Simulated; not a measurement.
**SnO2: stress in a strained cell**

SnO2 is deformed so: equal xx and yy strain of -3 %. What stress and forces result, by LAPW, PAW and all-electron datasets made for the crystal?

Method: DFT PBE, scalar-relativistic.

## 1. The system as given

It takes space group P4_2/mnm (No. 136, tetragonal). Conventional cell: a = 4.737 Å, b = 4.737 Å, c = 3.186 Å, α = 90.00°, β = 90.00°, γ = 90.00°. Around Sn (site symmetry mmm) lie 6 O at 2.05 to 2.06 Å. O (site symmetry m2m) has 3 Sn at 2.05 to 2.06 Å as nearest neighbours.

Structure file:

```xyz
6
Lattice="4.7374 0.0000 0.0000 0.0000 4.7374 0.0000 0.0000 0.0000 3.1864" Properties=species:S:1:pos:R:3 pbc="T T T"
Sn    0.0000    0.0000    0.0000
Sn    2.3687    2.3687    1.5932
O     1.4478    1.4478    0.0000
O     0.9208    3.8165    1.5932
O     3.2895    3.2895    0.0000
O     3.8165    0.9208    1.5932
```

Atoms are numbered in the order of the input: Sn1, Sn2, O3, O4, O5, O6.

## 2. After the deformation

Space group P4_2/mnm before, P4_2/mnm after.

## 3. LAPW, all electrons

Contents of input.yaml:

```yaml
crystal:
  lattice:
    - [4.5952295, 0.0, 0.0]
    - [0.0, 4.5952295, 0.0]
    - [0.0, 0.0, 3.1864]
  atoms:
    - { symbol: Sn, position: [0.0, 0.0, 0.0] }
    - { symbol: Sn, position: [0.5, 0.5, 0.5] }
    - { symbol: O, position: [0.30562, 0.30562, 0.0] }
    - { symbol: O, position: [0.19438, 0.80562, 0.5] }
    - { symbol: O, position: [0.69438, 0.69438, 0.0] }
    - { symbol: O, position: [0.80562, 0.19438, 0.5] }
kpoints:
  mp_grid: { grid: [4, 4, 6] }
  band_path:
    path:
      - [0.0, 0.0, 0.0]
      - [0.0, 0.5, 0.0]
      - [0.5, 0.5, 0.0]
      - [0.0, 0.0, 0.0]
      - [0.0, 0.0, 0.5]
      - [0.0, 0.5, 0.5]
      - [0.5, 0.5, 0.5]
      - [0.0, 0.0, 0.5]
      - [0.0, 0.5, 0.0]
    npoints: 5
scf:
  occupations: { method: fermi_dirac, width: 0.03 }
hamiltonian:
  xc: pbe
  pseudopotentials: { kind: all_electron, lapw: { basis_error: 0.001 } }
output:
  forces: true
  stress: true
  eigenvalues: true
```

Started as:

```bash
dft run input.yaml --threads 2 --pin off --max-ram 6144MiB --backend cpu --events-out ev --progress --plain --runs-dir out
```

What it wrote, cut to the lines that bear on the results:

```text
LAPW: plane waves up to 10.764 Å⁻¹, error target 1.0e-3 eV per atom; small_component_spin mean_spin; O in spheres of 0.873 Å, 8 of its electrons in bands, Dirac shells []; Sn in spheres of 1.113 Å, 32 of its electrons in bands, Dirac shells []
[...]
Pseudopotentials: kind: all_electron
Pseudopotential: Sn, LAPW, valence charge 32, Koelling and Harmon's equation, gaussian nucleus
Pseudopotential: O, LAPW, valence charge 8, Koelling and Harmon's equation, gaussian nucleus
Functional definition: PBE
[...]
Crystal: 6 atoms, lattice volume = 67.284 Å³
Basis set: ecut = 441.46032628511114 eV, 1427 PW (Γ), exchange–correlation at level 2
Bands: 58, of which v1, the nominal top of the filled ones, is band 48 counted from 1 (47 counted from 0)
Symmetry: 16 space group operations
Space group: P42/mnm (ITA 136), of the structure as read, at distance tolerance 4.1e-5 Å
k-points: 24 of 96
[...]
SCF iter   1: F=—  HF=-344378.079058 eV  |F-HF|=—  |Δ(HF+E_count)|=         —  Δρ=1.36e-1  dr2=1.31e1  ethr=1.36e-2  ⟨swp⟩=2.0  Hψ=8736  notcnv=0
[...]
the basis was enlarged: its passes take 4.5 MiB over the memory plan, 2 of 2 planned eigensolver slots
[...]
SCF iter   8: F=-344371.612455 eV  HF=-344371.612455 eV  |F-HF|=2.28e-8  |Δ(HF+E_count)|=   5.39e-6  Δρ=8.81e-6  dr2=6.63e-8  ethr=2.99e-9  ⟨swp⟩=3.0  Hψ=4359  notcnv=0
[...]
NSCF: frozen V_eff on 41 k-points
SCF converged after 8 iterations
Free energy (F): -344371.612455 eV
[...]
E sigma→0 (E₀):  -344371.612455 eV
Fermi energy:    13.873134 eV
[...]
--- Forces (eV/Å), atoms counted from 1 ---
  atom   1  Sn    -0.00000000    -0.00000000     0.00000000
  atom   2  Sn    -0.00000000     0.00000000     0.00000000
  atom   3  O     -0.00107898    -0.00107898     0.00000000
  atom   4  O      0.00107898    -0.00107898     0.00000000
  atom   5  O      0.00107898     0.00107898     0.00000000
  atom   6  O     -0.00107898     0.00107898     0.00000000
[...]
--- Stress (GPa, compression-positive) ---
       26.233123       0.000000       0.000000
        0.000000      26.233123       0.000000
        0.000000       0.000000      24.526453
  P = ⅓ Tr σ = 25.6642 GPa (256.642 kbar)
--- Band table (eV; the first three rows and the last of 24) ---
[...]
```

Run time: 18 s. Hardware: 2 threads of Intel Xeon 6975P-C (Granite Rapids), shared host; peak memory 0.61 GiB.

In short: pressure 25.66 GPa; gap 1.91 eV, direct at Γ.

## 4. PAW with frozen cores

Contents of input.yaml:

```yaml
crystal:
  lattice:
    - [4.5952295, 0.0, 0.0]
    - [0.0, 4.5952295, 0.0]
    - [0.0, 0.0, 3.1864]
  atoms:
    - { symbol: Sn, position: [0.0, 0.0, 0.0] }
    - { symbol: Sn, position: [0.5, 0.5, 0.5] }
    - { symbol: O, position: [0.30562, 0.30562, 0.0] }
    - { symbol: O, position: [0.19438, 0.80562, 0.5] }
    - { symbol: O, position: [0.69438, 0.69438, 0.0] }
    - { symbol: O, position: [0.80562, 0.19438, 0.5] }
kpoints:
  mp_grid: { grid: [4, 4, 6] }
scf:
  occupations: { method: fermi_dirac, width: 0.03 }
hamiltonian:
  xc: pbe
  pseudopotentials: { kind: paw }
output:
  forces: true
  stress: true
  eigenvalues: true
  efg: { contact_densities: true }
  write_density: true
  write_potential: true
  elf: true
  volumetric_format: npy
```

Started as:

```bash
dft run input.yaml --threads 2 --pin off --max-ram 6144MiB --backend cpu --events-out ev --progress --plain --runs-dir out
```

What it wrote:

```text
Sn: output.efg is read without spin–orbit coupling, which moves field gradients at and beside such atoms by some per cent and up to a factor of two; PAW files take it under magnetization.noncollinear and magnetization.spin_orbit
Engine: dft
Pseudopotentials: kind: paw
Pseudopotential: Sn, paw, valence charge 14, recommended cutoff 420 eV (normal)
Pseudopotential: O, paw, valence charge 6, recommended cutoff 420 eV (normal)
[... 1 set-up line as earlier in the session ...]
  parameter kappa = 0.804
  parameter beta = 0.06672455060314922
  exchange = pbe_x(kappa = kappa, mu = beta*pi^2/3)
  correlation = pbe_c(beta = beta)
Crystal: 6 atoms, lattice volume = 67.284 Å³
Basis set: ecut = 420 eV, 1323 PW (Γ), exchange–correlation on 64×64×48 points (8 copies of the dense FFT grid, shifted against one another)
Bands: 32, of which v1, the nominal top of the filled ones, is band 26 counted from 1 (25 counted from 0)
[... 2 set-up lines as earlier in the session ...]
k-points: 24 of 96
Non-local potential: Sn, projectors of the file, l = 0: 2, l = 1: 2, l = 2: 2, l = 3: 2
Non-local potential: O, projectors of the file, l = 0: 2, l = 1: 2, l = 2: 1
PAW form: soft (Blöchl's): semilocal exchange-correlation on the pseudo side does not see the compensation charge
PAW one-centre angular grid: Sn, 590 points (default); XC on 64 Gauss nodes
PAW one-centre angular grid: O, 110 points (default); XC on 64 Gauss nodes
Initial density: superposition of atomic densities (neutral atoms: chi_scale 0, normalization atom), corrected by the library's trained network
Initial wavefunctions: pseudopotential atomic-orbital guess
Functional: x = pbe(κ = 0.804, μ = 0.2195149727645171), c = pbe(β = 0.06672455060314922)
SCF iter   1: F=—  HF=-14317.374074 eV  |F-HF|=—  |Δ(HF+E_count)|=         —  Δρ=1.21e-3  dr2=2.36e-4  ethr=1.77e-3  ⟨swp⟩=6.3  Hψ=3426  notcnv=0
preconditioner: auto → Resta (q_TF=auto, 2.614 Å⁻¹)  ε∞=3.6  [insulator: Δε(μ)=1.905 eV  Ē_g=20.254 eV  σ=0.030 eV  W_gap=1.00  n_scr=18 (ndim 8)  ℏωp=32.6 eV  f_vac=0.008  D(μ)=0.00/eV (n_scr^D=0)  ε∞_Penn≈3.6]
SCF iter   2: F=—  HF=-14317.375800 eV  |F-HF|=—  |Δ(HF+E_count)|=   1.73e-3  Δρ=6.72e-4  dr2=7.45e-5  ethr=4.53e-7  ⟨swp⟩=3.0  Hψ=1664  notcnv=0  defer=9
SCF iter   3: F=—  HF=-14317.376089 eV  |F-HF|=—  |Δ(HF+E_count)|=   2.89e-4  Δρ=1.68e-4  dr2=1.44e-5  ethr=1.43e-7  ⟨swp⟩=2.1  Hψ=1203  notcnv=0  defer=9
SCF iter   4: F=—  HF=-14317.376091 eV  |F-HF|=—  |Δ(HF+E_count)|=   2.53e-6  Δρ=5.07e-5  dr2=8.72e-7  ethr=2.77e-8  ⟨swp⟩=2.5  Hψ=1188  notcnv=0  defer=9
SCF iter   5: F=—  HF=-14317.376092 eV  |F-HF|=—  |Δ(HF+E_count)|=   2.90e-7  Δρ=2.25e-5  dr2=1.83e-7  ethr=1.68e-9  ⟨swp⟩=2.7  Hψ=1464  notcnv=0  defer=9
SCF iter   6: F=-14317.376092 eV  HF=-14317.376092 eV  |F-HF|=2.10e-9  |Δ(HF+E_count)|=   2.29e-7  Δρ=4.12e-6  dr2=8.70e-9  ethr=1.92e-10  ⟨swp⟩=12.5  Hψ=5515  notcnv=0
SCF 1 converged in 6 iterations: F = -14317.376092 eV  dr2 = 8.70e-9
SCF converged after 6 iterations
Free energy (F): -14317.376092 eV
Harris-Foulkes:  -14317.376092 eV  (|F-HF|=2.10e-9)
Internal energy: -14317.376092 eV  (E = F + TS)
E sigma→0 (E₀):  -14317.376092 eV
Fermi energy:    11.432906 eV
--- Per-component energies (eV) ---
  E_band       = -64.960604
  E_kinetic    = 1093.481683
  E_local      = -2713.745731  (includes V_loc(G=0)·N_el)
  E_nonlocal   = 136.183833
  E_hartree    = 1440.284080
  E_xc         = -1056.902566
  E_vxc        = -566.772610  (∫ρ·V_xc dr)
  E_paw        = -8932.587726  (= ΣΔE_a)
  E_vpaw       = -894.685537  (= ΣTr[D̂ρ^β])
  E_aug_tail   = 0.009844  (compensation charges beyond the density's cutoff)
  E_ewald      = -4284.099508
  E_smearing   = -0.000000  (= −TS)
  E_closure    = 0.000000  (closes the sum)
  Σ components = -14317.376092   (vs F -14317.376092, Δ=0.00e0)
--- Forces (eV/Å), atoms counted from 1 ---
  atom   1  Sn     0.00000000    -0.00000000     0.00000000
  atom   2  Sn     0.00000000     0.00000000     0.00000000
  atom   3  O     -0.00176539    -0.00176539     0.00000000
  atom   4  O      0.00176539    -0.00176539     0.00000000
  atom   5  O      0.00176539     0.00176539     0.00000000
  atom   6  O     -0.00176539     0.00176539     0.00000000
  max |Σ_I F_I| component: 1.73e-18 eV/Å
--- Stress (GPa, compression-positive) ---
       26.344660       0.000000       0.000000
        0.000000      26.344660       0.000000
        0.000000       0.000000      24.639289
  P = ⅓ Tr σ = 25.7762 GPa (257.762 kbar)
--- PAW observables at the nuclei: V_zz in 10²¹ V/m², potentials from the cell's mean, atoms counted from 1 ---
  atom   1  Sn V_zz =    +9.335698   η = 0.3156   by run symmetry: allowed
            electrostatic potential = -8176.092869 V   contact ρ = 1236229.123631 e/Å³
  atom   2  Sn V_zz =    +9.335698   η = 0.3156   by run symmetry: allowed
            electrostatic potential = -8176.092869 V   contact ρ = 1236229.123631 e/Å³
  atom   3  O  V_zz =    -9.718937   η = 0.0890   by run symmetry: allowed
            electrostatic potential = -628.544684 V   contact ρ = 2156.486271 e/Å³
  atom   4  O  V_zz =    -9.718937   η = 0.0890   by run symmetry: allowed
            electrostatic potential = -628.544684 V   contact ρ = 2156.486271 e/Å³
  atom   5  O  V_zz =    -9.718937   η = 0.0890   by run symmetry: allowed
            electrostatic potential = -628.544684 V   contact ρ = 2156.486271 e/Å³
  atom   6  O  V_zz =    -9.718937   η = 0.0890   by run symmetry: allowed
            electrostatic potential = -628.544684 V   contact ρ = 2156.486271 e/Å³
--- Band table (eV; the first three rows and the last of 24) ---
  k-point 0: bands = ["-10.7537", "-9.7702", "-9.4731", "-9.4461", "-9.4233", "-9.4233", "-9.2714", "-9.1506", "-9.1149", "-9.1149", "-8.6546", "-6.7597", "-6.7597", "-4.4805", "2.2026", "6.1718", "6.3306", "6.3306", "7.1471", "8.4116", "8.7331", "9.2308", "9.2308", "9.6924", "9.6924", "10.4796", "12.3862", "16.9583", "16.9583", "16.9777", "21.2517", "21.3446"]
  k-point 1: bands = ["-10.6196", "-9.7144", "-9.7144", "-9.5699", "-9.5126", "-9.3896", "-9.2577", "-9.1543", "-9.1543", "-9.1532", "-8.5219", "-6.2919", "-6.2919", "-4.7467", "2.1498", "6.0813", "6.5849", "6.5849", "6.8926", "7.3311", "8.2968", "8.2968", "8.5185", "9.7103", "9.7103", "10.2154", "13.8121", "17.5550", "18.0692", "18.0692", "20.0424", "22.6958"]
  k-point 2: bands = ["-10.2960", "-10.1545", "-10.1545", "-9.6804", "-9.2562", "-9.2246", "-9.2245", "-9.2126", "-9.2126", "-9.1643", "-7.9301", "-5.5698", "-5.4847", "-5.4847", "2.2803", "4.7550", "6.1804", "6.6966", "6.6966", "7.4271", "7.4271", "7.6753", "7.8602", "9.4476", "9.4476", "9.5228", "15.9358", "18.0569", "19.7868", "20.1275", "20.1275", "22.1992"]
  k-point 23: bands = ["-10.3552", "-10.3552", "-9.9656", "-9.9656", "-9.2443", "-9.2443", "-9.1783", "-9.1783", "-9.1425", "-9.1425", "-6.5411", "-6.5411", "-5.2068", "-5.2068", "2.1924", "2.1924", "5.2028", "5.2028", "7.9261", "7.9261", "8.2645", "8.2645", "9.5085", "9.5085", "9.6320", "9.6320", "16.0247", "16.0247", "19.7444", "19.7444", "21.8636", "21.8636"]
```

It took 1.6 s on 2 threads of Intel Xeon 6975P-C (Granite Rapids), shared host; peak memory 0.46 GiB.

Result: pressure 25.78 GPa; gap on the k mesh 1.91 eV; Vzz Sn1 9.34 (η = 0.32), O3 -9.72 (η = 0.09) (10²¹ V/m²).

Density in a lattice plane of the grid's cell (edges 4.60 and 4.60 Å, at 0.000 of the third edge), which holds Sn and O.

Values in e/Å³, 12 rows by 12 columns:
```
 8.46  4.38  0.91  0.18  0.07  0.05  0.07  0.17  0.31  0.43  1.02  4.43
 1.51  0.91  0.31  0.12  0.06  0.07  0.21  0.72  1.59  1.48  0.86  1.02
 0.26  0.18  0.12  0.08  0.06  0.11  0.46  2.41  5.96  4.85  1.48  0.43
 0.10  0.07  0.06  0.06  0.07  0.13  0.54  2.78  6.63  5.96  1.59  0.31
 0.05  0.05  0.07  0.11  0.13  0.16  0.35  1.20  2.78  2.41  0.72  0.17
 0.04  0.07  0.21  0.46  0.54  0.35  0.25  0.35  0.54  0.46  0.21  0.07
 0.05  0.17  0.72  2.41  2.78  1.20  0.35  0.16  0.13  0.11  0.07  0.05
 0.10  0.31  1.59  5.96  6.63  2.78  0.54  0.13  0.07  0.06  0.06  0.07
 0.26  0.43  1.48  4.85  5.96  2.41  0.46  0.11  0.06  0.08  0.12  0.18
 1.51  1.02  0.86  1.48  1.59  0.72  0.21  0.07  0.06  0.12  0.31  0.91
 8.46  4.43  1.02  0.43  0.31  0.17  0.07  0.05  0.07  0.18  0.91  4.38
17.08  8.46  1.51  0.26  0.10  0.05  0.04  0.05  0.10  0.26  1.51  8.46
```
Columns run along the first of these edges and rows up along the second, over one cell in 12 and 12 even steps from the bottom left corner. Atoms in the plane (fractional): Sn at (0.00, 0.00), O at (0.31, 0.31), O at (0.69, 0.69).

ELF in the same plane.

Ten even steps from ' ' (0.00) to '@' (0.85):
```
      ..::::..            ..::----::::::::..    
    ..::::::..          ::==**####**++--::....  
..::::::::....        ::==##%%@@@@@@%%**--::::..
::::::......        ..--**%%@@@@@@@@@@%%##==::::
..........          ..==##@@@@%%##**##@@@@##--::
..                  ..==##@@@@##==--**@@@@%%++::
                    ..--**%%@@##++++##@@@@%%**::
              ..      ..==**%%%%%%@@@@@@@@%%++::
      ..::--------::....::==**%%@@@@@@@@%%**--..
    ..--++######**++--......--++**######++--..  
  ..--**%%@@@@@@@@%%**==::....::--------::..    
  ::++%%@@@@@@@@%%%%%%**==..      ..            
  ::**%%@@@@##++++##@@%%**--..                  
..::++%%@@@@**--==##@@@@##==..                  
..::--##@@@@##**##%%@@@@##==..          ........
::::::==##%%@@@@@@@@@@%%**--..        ......::::
....::::--**%%@@@@@@%%##==::        ....::::::::
    ....::--++**####**==::          ..::::::..  
      ..::::::::----::..            ..::::..    
      ..::::......              ......::::..    
```
Columns run along the first of these edges and rows up along the second, over one cell in 24 and 20 even steps from the bottom left corner. Atoms in the plane (fractional): Sn at (0.00, 0.00), O at (0.31, 0.31), O at (0.69, 0.69).

Both are smooth fields of the valence electrons: close to the nuclei they are not physical.

The highest ELF values outside the cores: 0.85 beside O, off the lines to its neighbours, 0.6 Å from O; 0.82 in the shell around O, 0.6 Å from O.

(Continued in part 2 of 2.)
